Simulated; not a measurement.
**TaSnO3: biaxial against axial strain**

Aim: for TaSnO3, strain the cell in the xy plane and along z independently.

Method: DFT r2SCAN, scalar-relativistic, plane waves, PAW.

**1. Starting point**

It takes space group Pm-3m (No. 221, cubic). Conventional cell: a = 3.880 Å, b = 3.880 Å, c = 3.880 Å, α = 90.00°, β = 90.00°, γ = 90.00°. Ta (site symmetry m-3m) has 6 O at 1.94 Å in its first shell of neighbours. Sn (site symmetry m-3m) has 12 O at 2.74 Å in its first shell of neighbours. O (site symmetry 4/mmm) is surrounded by 2 Ta at 1.94 Å and 4 Sn at 2.74 Å.

Structure file:

```
CELL_PARAMETERS angstrom
3.88000 0.00000 0.00000
0.00000 3.88000 0.00000
0.00000 0.00000 3.88000
ATOMIC_POSITIONS crystal
Ta 0.50000 0.50000 0.50000
Sn 0.00000 0.00000 0.00000
O 0.00000 0.50000 0.50000
O 0.50000 0.00000 0.50000
O 0.50000 0.50000 0.00000
```

No relaxation comes first: the listed cell is the starting point.

**2. The reference cell**

The reference gives a free energy of -17690.5047 eV, pressure 32.50 GPa, largest force 0.000 eV/Å and gap on the mesh none (metal). It was computed beforehand with the settings of the runs below.

**3. The scan: biaxial against axial strain**

The cell is strained by p along both x and y and by q along z, with fractional coordinates fixed.

**4. p = -0.050, q = -0.050**

input.yaml

```yaml
crystal:
  lattice:
    - [3.686, 0.0, 0.0]
    - [0.0, 3.686, 0.0]
    - [0.0, 0.0, 3.686]
  atoms:
    - { symbol: Ta, position: [0.5, 0.5, 0.5] }
    - { symbol: Sn, position: [0.0, 0.0, 0.0] }
    - { symbol: O, position: [0.0, 0.5, 0.5] }
    - { symbol: O, position: [0.5, 0.0, 0.5] }
    - { symbol: O, position: [0.5, 0.5, 0.0] }
basis:
  ecutwfc: 500
kpoints:
  mp_grid: { grid: [12, 12, 12] }
hamiltonian:
  xc: r2scan
scf:
  occupations: { method: gaussian, width: 0.15 }
output:
  forces: true
  stress: true
  eigenvalues: true
```

Run with:

```console
$ dft run input.yaml --threads 1 --pin off --max-ram 2560MiB --backend cpu --events-out ev --progress --plain --runs-dir out
```

Output, cut to the lines that bear on the results:

```text
Warning: RAYON_NUM_THREADS=1 ignored (pool sized by the plan → 1); use --threads N
[...]
Pseudopotentials: kind: paw
Pseudopotential: Ta, paw, valence charge 13, recommended cutoff 500 eV (meta_gga), Ta.paw
Pseudopotential: Sn, paw, valence charge 14, recommended cutoff 500 eV (meta_gga), Sn.paw
Pseudopotential: O, paw, valence charge 6, recommended cutoff 500 eV (meta_gga), O.paw
Functional definition: r2SCAN
[...]
Crystal: 5 atoms, lattice volume = 50.080 Å³
Basis set: ecut = 500 eV, 1309 PW (Γ), exchange–correlation on 108×108×108 points (64 copies of the dense FFT grid, shifted against one another)
Bands: 28, of which v1, the nominal top of the filled ones, is band 23 counted from 1 (22 counted from 0)
[...]
SCF converged after 8 iterations
Free energy (F): -17687.208429 eV
[...]
E sigma→0 (E₀):  -17687.196285 eV
Entropy (-TS):   -0.024288 eV (-4.858 meV/atom)
Fermi energy:    19.585879 eV
[...]
--- Forces (eV/Å), atoms counted from 1 ---
  atom   1  Ta     0.00000000    -0.00000000    -0.00000000
  atom   2  Sn    -0.00000000    -0.00000000     0.00000000
  atom   3  O      0.00000000    -0.00000000     0.00000000
  atom   4  O      0.00000000    -0.00000000    -0.00000000
  atom   5  O     -0.00000000     0.00000000     0.00000000
[...]
--- Stress (GPa, compression-positive) ---
      102.528139      -0.000000       0.000000
       -0.000000     102.528139       0.000000
        0.000000       0.000000     102.528139
  P = ⅓ Tr σ = 102.5281 GPa (1025.281 kbar)
--- Band table (eV; the first three rows and the last of 84) ---
[...]
```

Run time: 17 s. Hardware: 1 thread of Arm Neoverse V1, shared host; peak memory 0.48 GiB.

**5. Point p = -0.050, q = 0.000**

input.yaml: that of step 4 with these lines changed.

```diff
@@ -4,3 +4,3 @@
     - [0.0, 3.686, 0.0]
-    - [0.0, 0.0, 3.686]
+    - [0.0, 0.0, 3.88]
   atoms:
```

Run with:

```console
$ dft run input.yaml --threads 1 --pin off --max-ram 2560MiB --backend cpu --events-out ev --progress --plain --runs-dir out
```

Output, cut to the lines that bear on the results:

```text
[...]
SCF converged after 9 iterations
Free energy (F): -17688.475907 eV
[...]
E sigma→0 (E₀):  -17688.464445 eV
Entropy (-TS):   -0.022924 eV (-4.585 meV/atom)
Fermi energy:    18.432250 eV
[...]
--- Forces (eV/Å), atoms counted from 1 ---
  atom   1  Ta     0.00000000    -0.00000000    -0.00000000
  atom   2  Sn    -0.00000000     0.00000000     0.00000000
  atom   3  O      0.00000000     0.00000000     0.00000000
  atom   4  O      0.00000000    -0.00000000    -0.00000000
  atom   5  O     -0.00000000    -0.00000000    -0.00000000
[...]
--- Stress (GPa, compression-positive) ---
       87.040201      -0.000000       0.000000
       -0.000000      87.040201      -0.000000
        0.000000      -0.000000      55.046844
  P = ⅓ Tr σ = 76.3757 GPa (763.757 kbar)
--- Band table (eV; the first three rows and the last of 196) ---
[...]
```

Wall time 43 s (1 thread of Arm Neoverse V1, shared host); peak memory 0.63 GiB.

**6. Point p = -0.050, q = 0.050**

input.yaml: that of step 5 with these lines changed.

```diff
@@ -4,3 +4,3 @@
     - [0.0, 3.686, 0.0]
-    - [0.0, 0.0, 3.88]
+    - [0.0, 0.0, 4.074]
   atoms:
```

Run with:

```console
$ dft run input.yaml --threads 1 --pin off --max-ram 2560MiB --backend cpu --events-out ev --progress --plain --runs-dir out
```

Output, cut to the lines that bear on the results:

```text
[...]
SCF converged after 9 iterations
Free energy (F): -17689.112795 eV
[...]
E sigma→0 (E₀):  -17689.102423 eV
Entropy (-TS):   -0.020744 eV (-4.149 meV/atom)
Fermi energy:    17.377127 eV
[...]
--- Forces (eV/Å), atoms counted from 1 ---
  atom   1  Ta     0.00000000    -0.00000000    -0.00000000
  atom   2  Sn    -0.00000000     0.00000000     0.00000000
  atom   3  O      0.00000000     0.00000000     0.00000000
  atom   4  O      0.00000000    -0.00000000    -0.00000000
  atom   5  O      0.00000000    -0.00000000    -0.00000000
[...]
--- Stress (GPa, compression-positive) ---
       74.614269      -0.000000       0.000000
       -0.000000      74.614269      -0.000000
        0.000000      -0.000000      24.695167
  P = ⅓ Tr σ = 57.9746 GPa (579.746 kbar)
--- Band table (eV; the first three rows and the last of 196) ---
[... band rows left out ...]
[...]
```

Wall time 44 s (1 thread of Arm Neoverse V1, shared host); peak memory 0.63 GiB.

**7. p = 0.000, q = -0.050**

input.yaml: that of step 6 with these lines changed.

```diff
@@ -2,5 +2,5 @@
   lattice:
-    - [3.686, 0.0, 0.0]
-    - [0.0, 3.686, 0.0]
-    - [0.0, 0.0, 4.074]
+    - [3.88, 0.0, 0.0]
+    - [0.0, 3.88, 0.0]
+    - [0.0, 0.0, 3.686]
   atoms:
```

Run with:

```console
$ dft run input.yaml --threads 1 --pin off --max-ram 2560MiB --backend cpu --events-out ev --progress --plain --runs-dir out
```

Output, cut to the lines that bear on the results:

```text
[...]
SCF converged after 8 iterations
Free energy (F): -17689.575159 eV
[...]
E sigma→0 (E₀):  -17689.563740 eV
Entropy (-TS):   -0.022839 eV (-4.568 meV/atom)
Fermi energy:    17.315513 eV
[...]
--- Forces (eV/Å), atoms counted from 1 ---
  atom   1  Ta     0.00000000     0.00000000     0.00000000
  atom   2  Sn    -0.00000000     0.00000000     0.00000000
  atom   3  O     -0.00000000    -0.00000000     0.00000000
  atom   4  O     -0.00000000     0.00000000     0.00000000
  atom   5  O      0.00000000    -0.00000000     0.00000000
[...]
--- Stress (GPa, compression-positive) ---
       43.241231       0.000000       0.000000
        0.000000      43.241231       0.000000
        0.000000       0.000000      72.723578
  P = ⅓ Tr σ = 53.0687 GPa (530.687 kbar)
--- Band table (eV; the first three rows and the last of 196) ---
[... band rows left out ...]
[...]
```

Run time: 40 s. Hardware: 1 thread of Arm Neoverse V1, shared host; peak memory 0.64 GiB.

**8. p = 0.000, q = 0.050**

input.yaml: that of step 7 with these lines changed.

```diff
@@ -4,3 +4,3 @@
     - [0.0, 3.88, 0.0]
-    - [0.0, 0.0, 3.686]
+    - [0.0, 0.0, 4.074]
   atoms:
@@ -23 +23,5 @@
   eigenvalues: true
+  write_density: true
+  write_potential: true
+  elf: true
+  volumetric_format: npy
```

Run with:

```console
$ dft run input.yaml --threads 1 --pin off --max-ram 2560MiB --backend cpu --events-out ev --progress --plain --runs-dir out
```

Output, cut to the lines that bear on the results:

```text
[...]
SCF converged after 9 iterations
Free energy (F): -17690.853308 eV
[...]
E sigma→0 (E₀):  -17690.840292 eV
Entropy (-TS):   -0.026034 eV (-5.207 meV/atom)
Fermi energy:    15.267637 eV
[...]
--- Forces (eV/Å), atoms counted from 1 ---
  atom   1  Ta     0.00000000     0.00000000     0.00000000
  atom   2  Sn    -0.00000000     0.00000000     0.00000000
  atom   3  O      0.00000000     0.00000000     0.00000000
  atom   4  O      0.00000000     0.00000000     0.00000000
  atom   5  O      0.00000000     0.00000000     0.00000000
[...]
--- Stress (GPa, compression-positive) ---
       23.780397       0.000000       0.000000
        0.000000      23.780397       0.000000
        0.000000       0.000000       7.761938
  P = ⅓ Tr σ = 18.4409 GPa (184.409 kbar)
--- Band table (eV; the first three rows and the last of 196) ---
[... band rows left out ...]
[...]
```

Wall time 56 s (1 thread of Arm Neoverse V1, shared host); peak memory 0.67 GiB.

Density in a lattice plane of the grid's cell (edges 3.88 and 4.07 Å, at 0.500 of the third edge), which holds Ta and O.

Ten even steps from '0' (0.05 e/Å³) to '9' (7.61 e/Å³):
```
0000000135787531000000
0000000013555310000000
0000000011222110000000
0000000000111000000000
0000000000010000000000
0000000001121100000000
2211000123343321000112
5432101234555432101234
8753111245555542111357
9963211345545543112369
8753111245555542111357
5432101234555432101234
2211000123343321000112
0000000001121100000000
0000000000010000000000
0000000000111000000000
0000000011222110000000
0000000013555310000000
0000000135787531000000
0000000136999631000000
```
Columns run along the first of these edges and rows up along the second, over one cell in 22 and 20 even steps from the bottom left corner. Atoms in the plane (fractional): Ta at (0.50, 0.50), O at (0.00, 0.50), O at (0.50, 0.00).

ELF in the same plane.

Values, 12 rows by 12 columns:
```
0.04 0.04 0.11 0.46 0.77 0.78 0.66 0.78 0.77 0.46 0.11 0.04
0.09 0.07 0.07 0.21 0.54 0.70 0.74 0.70 0.54 0.21 0.07 0.07
0.46 0.38 0.19 0.09 0.14 0.20 0.22 0.20 0.14 0.09 0.19 0.38
0.79 0.77 0.54 0.12 0.32 0.61 0.66 0.61 0.32 0.12 0.54 0.77
0.63 0.77 0.70 0.16 0.60 0.65 0.40 0.65 0.60 0.16 0.70 0.77
0.26 0.66 0.74 0.18 0.63 0.43 0.01 0.43 0.63 0.18 0.74 0.66
0.63 0.77 0.70 0.16 0.60 0.65 0.40 0.65 0.60 0.16 0.70 0.77
0.79 0.77 0.54 0.12 0.32 0.61 0.66 0.61 0.32 0.12 0.54 0.77
0.46 0.38 0.19 0.09 0.14 0.20 0.22 0.20 0.14 0.09 0.19 0.38
0.09 0.07 0.07 0.21 0.54 0.70 0.74 0.70 0.54 0.21 0.07 0.07
0.04 0.04 0.11 0.46 0.77 0.78 0.66 0.78 0.77 0.46 0.11 0.04
0.04 0.04 0.15 0.56 0.79 0.62 0.22 0.62 0.79 0.56 0.15 0.04
```
Columns run along the first of these edges and rows up along the second, over one cell in 12 and 12 even steps from the bottom left corner. Atoms in the plane (fractional): Ta at (0.50, 0.50), O at (0.00, 0.50), O at (0.50, 0.00).

Both are smooth fields of the valence electrons: close to the nuclei they are not physical.

Maxima of ELF outside the ion cores: 0.83 in the shell around O, 0.6 Å from O.

**9. At p = 0.050, q = -0.050**

input.yaml: that of step 8 with these lines changed.

```diff
@@ -2,5 +2,5 @@
   lattice:
-    - [3.88, 0.0, 0.0]
-    - [0.0, 3.88, 0.0]
-    - [0.0, 0.0, 4.074]
+    - [4.074, 0.0, 0.0]
+    - [0.0, 4.074, 0.0]
+    - [0.0, 0.0, 3.686]
   atoms:
@@ -23,5 +23 @@
   eigenvalues: true
-  write_density: true
-  write_potential: true
-  elf: true
-  volumetric_format: npy
```

Run with:

```console
$ dft run input.yaml --threads 1 --pin off --max-ram 2560MiB --backend cpu --events-out ev --progress --plain --runs-dir out
```

Output, cut to the lines that bear on the results:

```text
Warning: RAYON_NUM_THREADS=1 ignored (pool sized by the plan → 1); use --threads N
[...]
Pseudopotentials: kind: paw
Pseudopotential: Ta, paw, valence charge 13, recommended cutoff 500 eV (meta_gga), Ta.paw
Pseudopotential: Sn, paw, valence charge 14, recommended cutoff 500 eV (meta_gga), Sn.paw
Pseudopotential: O, paw, valence charge 6, recommended cutoff 500 eV (meta_gga), O.paw
Functional definition: r2SCAN
[...]
Crystal: 5 atoms, lattice volume = 61.178 Å³
[...]
  atom   2  Sn     0.00000000     0.00000000     0.00000000
  atom   3  O      0.00000000    -0.00000000     0.00000000
  atom   4  O      0.00000000     0.00000000     0.00000000
  atom   5  O      0.00000000    -0.00000000     0.00000000
[...]
--- Stress (GPa, compression-positive) ---
        8.050146       0.000000       0.000000
        0.000000       8.050146       0.000000
        0.000000       0.000000      51.346836
  P = ⅓ Tr σ = 22.4824 GPa (224.824 kbar)
--- Band table (eV; the first three rows and the last of 196) ---
[... band rows left out ...]
[...]
```

It took 43 s on 1 thread of Arm Neoverse V1, shared host; peak memory 0.67 GiB.

**10. p = 0.050, q = 0.000**

input.yaml: that of step 9 with these lines changed.

```diff
@@ -4,3 +4,3 @@
     - [0.0, 4.074, 0.0]
-    - [0.0, 0.0, 3.686]
+    - [0.0, 0.0, 3.88]
   atoms:
```

Run with:

```console
$ dft run input.yaml --threads 1 --pin off --max-ram 2560MiB --backend cpu --events-out ev --progress --plain --runs-dir out
```

Output, cut to the lines that bear on the results:

```text
[...]
SCF converged after 8 iterations
Free energy (F): -17691.071901 eV
[...]
E sigma→0 (E₀):  -17691.058391 eV
Entropy (-TS):   -0.027021 eV (-5.404 meV/atom)
Fermi energy:    14.325284 eV
[...]
--- Forces (eV/Å), atoms counted from 1 ---
  atom   1  Ta    -0.00000000    -0.00000000     0.00000000
  atom   2  Sn     0.00000000     0.00000000     0.00000000
  atom   3  O     -0.00000000     0.00000000     0.00000000
  atom   4  O      0.00000000     0.00000000     0.00000000
  atom   5  O      0.00000000     0.00000000     0.00000000
[...]
--- Stress (GPa, compression-positive) ---
        1.014592       0.000000       0.000000
        0.000000       1.014592       0.000000
        0.000000       0.000000      15.972539
  P = ⅓ Tr σ = 6.0006 GPa (60.006 kbar)
--- Band table (eV; the first three rows and the last of 196) ---
[... band rows left out ...]
[...]
```

Wall time 46 s (1 thread of Arm Neoverse V1, shared host); peak memory 0.69 GiB.

**11. p = 0.050, q = 0.050**

input.yaml: that of step 10 with these lines changed.

```diff
@@ -4,3 +4,3 @@
     - [0.0, 4.074, 0.0]
-    - [0.0, 0.0, 3.88]
+    - [0.0, 0.0, 4.074]
   atoms:
```

Run with:

```console
$ dft run input.yaml --threads 1 --pin off --max-ram 2560MiB --backend cpu --events-out ev --progress --plain --runs-dir out
```

Output, cut to the lines that bear on the results:

```text
[...]
SCF converged after 8 iterations
Free energy (F): -17691.164050 eV
[...]
E sigma→0 (E₀):  -17691.148563 eV
Entropy (-TS):   -0.030975 eV (-6.195 meV/atom)
Fermi energy:    13.423141 eV
[...]
--- Forces (eV/Å), atoms counted from 1 ---
  atom   1  Ta     0.00000000    -0.00000000     0.00000000
  atom   2  Sn    -0.00000000    -0.00000000    -0.00000000
  atom   3  O      0.00000000     0.00000000     0.00000000
  atom   4  O     -0.00000000    -0.00000000    -0.00000000
  atom   5  O      0.00000000     0.00000000    -0.00000000
[...]
--- Stress (GPa, compression-positive) ---
       -4.903386       0.000000       0.000000
        0.000000      -4.903386       0.000000
        0.000000       0.000000      -4.903386
  P = ⅓ Tr σ = -4.9034 GPa (-49.034 kbar)
--- Band table (eV; the first three rows and the last of 84) ---
[... band rows left out ...]
[...]
```

Wall time 19 s (1 thread of Arm Neoverse V1, shared host); peak memory 0.55 GiB.

**12. At p = -0.050, q = -0.025**

input.yaml: that of step 11 with these lines changed.

```diff
@@ -2,5 +2,5 @@
   lattice:
-    - [4.074, 0.0, 0.0]
-    - [0.0, 4.074, 0.0]
-    - [0.0, 0.0, 4.074]
+    - [3.686, 0.0, 0.0]
+    - [0.0, 3.686, 0.0]
+    - [0.0, 0.0, 3.783]
   atoms:
@@ -23 +23,5 @@
   eigenvalues: true
+  write_density: true
+  write_potential: true
+  elf: true
+  volumetric_format: npy
```

Run with:

```console
$ dft run input.yaml --threads 1 --pin off --max-ram 2560MiB --backend cpu --events-out ev --progress --plain --runs-dir out
```

Output, cut to the lines that bear on the results:

```text
[...]
SCF converged after 8 iterations
Free energy (F): -17687.939430 eV
[...]
E sigma→0 (E₀):  -17687.927399 eV
Entropy (-TS):   -0.024062 eV (-4.812 meV/atom)
Fermi energy:    18.995221 eV
[...]
--- Forces (eV/Å), atoms counted from 1 ---
  atom   1  Ta     0.00000000    -0.00000000    -0.00000000
  atom   2  Sn    -0.00000000    -0.00000000    -0.00000000
  atom   3  O      0.00000000    -0.00000000     0.00000000
  atom   4  O      0.00000000    -0.00000000    -0.00000000
  atom   5  O     -0.00000000    -0.00000000    -0.00000000
[...]
--- Stress (GPa, compression-positive) ---
       94.351126      -0.000000      -0.000000
       -0.000000      94.351126      -0.000000
       -0.000000      -0.000000      76.175179
  P = ⅓ Tr σ = 88.2925 GPa (882.925 kbar)
--- Band table (eV; the first three rows and the last of 196) ---
[...]
```

Wall time 51 s (1 thread of Arm Neoverse V1, shared host); peak memory 0.61 GiB.

Density in a lattice plane of the grid's cell (edges 3.69 and 3.78 Å, at 0.500 of the third edge), which holds Ta and O.

Values in e/Å³, 12 rows by 12 columns:
```
0.08 0.09 0.14 0.37 1.34 3.82 5.40 3.82 1.34 0.37 0.14 0.09
0.14 0.13 0.14 0.26 0.65 1.45 1.98 1.45 0.65 0.26 0.14 0.13
0.41 0.35 0.25 0.25 0.46 0.89 1.15 0.89 0.46 0.25 0.25 0.35
1.75 1.28 0.66 0.48 1.14 2.46 3.02 2.46 1.14 0.48 0.66 1.28
5.37 3.85 1.54 0.99 2.57 4.44 4.51 4.44 2.57 0.99 1.54 3.85
7.34 5.57 2.15 1.29 3.17 4.52 3.69 4.52 3.17 1.29 2.15 5.57
5.37 3.85 1.54 0.99 2.57 4.44 4.51 4.44 2.57 0.99 1.54 3.85
1.75 1.28 0.66 0.48 1.14 2.46 3.02 2.46 1.14 0.48 0.66 1.28
0.41 0.35 0.25 0.25 0.46 0.89 1.15 0.89 0.46 0.25 0.25 0.35
0.14 0.13 0.14 0.26 0.65 1.45 1.98 1.45 0.65 0.26 0.14 0.13
0.08 0.09 0.14 0.37 1.34 3.82 5.40 3.82 1.34 0.37 0.14 0.09
0.07 0.08 0.15 0.45 1.87 5.48 7.32 5.48 1.87 0.45 0.15 0.08
```
Columns run along the first of these edges and rows up along the second, over one cell in 12 and 12 even steps from the bottom left corner. Atoms in the plane (fractional): Ta at (0.50, 0.50), O at (0.00, 0.50), O at (0.50, 0.00).

ELF in the same plane.

Ten even steps from ' ' (0.04) to '@' (0.81):
```
        ..--**%%@@@@%%******%%@@@@%%**--..      
          ::++##@@@@@@@@@@@@@@@@@@##++::        
          ..--++##@@@@@@@@@@@@@@##++--..        
::::....    ..::--==++++++++++==--::..    ....::
**++++--::      ....::::::::::....      ::--++++
%%%%%%**==::....::--++++++++++--::....::==**%%%%
@@@@@@%%##--..::++##%%%%%%%%%%##++::..--##%%@@@@
%%%%@@@@%%==::==**%%%%******%%%%**==::==%%@@@@%%
++**%%@@@@==::==##%%**--::--**%%##==::==@@@@%%**
--++%%@@@@++--==##%%==..  ..==%%##==--++@@@@%%++
++**%%@@@@==::==##%%**--::--**%%##==::==@@@@%%**
%%%%@@@@%%==::==**%%%%******%%%%**==::==%%@@@@%%
@@@@@@%%##--..::++##%%%%%%%%%%##++::..--##%%@@@@
%%%%%%**==::....::--++++++++++--::....::==**%%%%
**++++--::      ....::::::::::....      ::--++++
::::....    ..::--==++++++++++==--::..    ....::
          ..--++##@@@@@@@@@@@@@@##++--..        
          ::++##@@@@@@@@@@@@@@@@@@##++::        
        ..--**%%@@@@%%******%%@@@@%%**--..      
        ..--**%%@@@@##==--==##@@@@%%**--..      
```
Columns run along the first of these edges and rows up along the second, over one cell in 24 and 20 even steps from the bottom left corner. Atoms in the plane (fractional): Ta at (0.50, 0.50), O at (0.00, 0.50), O at (0.50, 0.00).

Both are smooth fields of the valence electrons: close to the nuclei they are not physical.

Maxima of ELF outside the ion cores: 0.82 in the shell around O, 0.6 Å from O.

**13. At p = -0.050, q = 0.025**

input.yaml: that of step 12 with these lines changed.

```diff
@@ -4,3 +4,3 @@
     - [0.0, 3.686, 0.0]
-    - [0.0, 0.0, 3.783]
+    - [0.0, 0.0, 3.977]
   atoms:
@@ -23,5 +23 @@
   eigenvalues: true
-  write_density: true
-  write_potential: true
-  elf: true
-  volumetric_format: npy
```

Run with:

```console
$ dft run input.yaml --threads 1 --pin off --max-ram 2560MiB --backend cpu --events-out ev --progress --plain --runs-dir out
```

Output, cut to the lines that bear on the results:

```text
[...]
SCF converged after 9 iterations
Free energy (F): -17688.856558 eV
[...]
E sigma→0 (E₀):  -17688.845857 eV
Entropy (-TS):   -0.021401 eV (-4.280 meV/atom)
Fermi energy:    17.893818 eV
[...]
--- Forces (eV/Å), atoms counted from 1 ---
  atom   1  Ta     0.00000000    -0.00000000     0.00000000
  atom   2  Sn    -0.00000000     0.00000000     0.00000000
  atom   3  O      0.00000000    -0.00000000     0.00000000
  atom   4  O      0.00000000    -0.00000000     0.00000000
  atom   5  O      0.00000000     0.00000000     0.00000000
[...]
--- Stress (GPa, compression-positive) ---
       80.497390       0.000000       0.000000
        0.000000      80.497390       0.000000
        0.000000       0.000000      38.137249
  P = ⅓ Tr σ = 66.3773 GPa (663.773 kbar)
--- Band table (eV; the first three rows and the last of 196) ---
[... band rows left out ...]
[...]
```

Wall time 51 s (1 thread of Arm Neoverse V1, shared host); peak memory 0.63 GiB.

**14. Point p = -0.025, q = -0.050**

input.yaml: that of step 13 with these lines changed.

```diff
@@ -2,5 +2,5 @@
   lattice:
-    - [3.686, 0.0, 0.0]
-    - [0.0, 3.686, 0.0]
-    - [0.0, 0.0, 3.977]
+    - [3.783, 0.0, 0.0]
+    - [0.0, 3.783, 0.0]
+    - [0.0, 0.0, 3.686]
   atoms:
```

Run with:

```console
$ dft run input.yaml --threads 1 --pin off --max-ram 2560MiB --backend cpu --events-out ev --progress --plain --runs-dir out
```

Output, cut to the lines that bear on the results:

```text
Warning: RAYON_NUM_THREADS=1 ignored (pool sized by the plan → 1); use --threads N
[...]
Pseudopotentials: kind: paw
Pseudopotential: Ta, paw, valence charge 13, recommended cutoff 500 eV (meta_gga), Ta.paw
Pseudopotential: Sn, paw, valence charge 14, recommended cutoff 500 eV (meta_gga), Sn.paw
Pseudopotential: O, paw, valence charge 6, recommended cutoff 500 eV (meta_gga), O.paw
Functional definition: r2SCAN
[...]
Crystal: 5 atoms, lattice volume = 52.751 Å³
[...]
  atom   2  Sn     0.00000000     0.00000000     0.00000000
  atom   3  O      0.00000000     0.00000000     0.00000000
  atom   4  O      0.00000000    -0.00000000     0.00000000
  atom   5  O      0.00000000    -0.00000000     0.00000000
[...]
--- Stress (GPa, compression-positive) ---
       69.072770       0.000000       0.000000
        0.000000      69.072770       0.000000
        0.000000       0.000000      86.447864
  P = ⅓ Tr σ = 74.8645 GPa (748.645 kbar)
--- Band table (eV; the first three rows and the last of 196) ---
[...]
```

Run time: 41 s. Hardware: 1 thread of Arm Neoverse V1, shared host; peak memory 0.64 GiB.

[end of part 1 of 3]
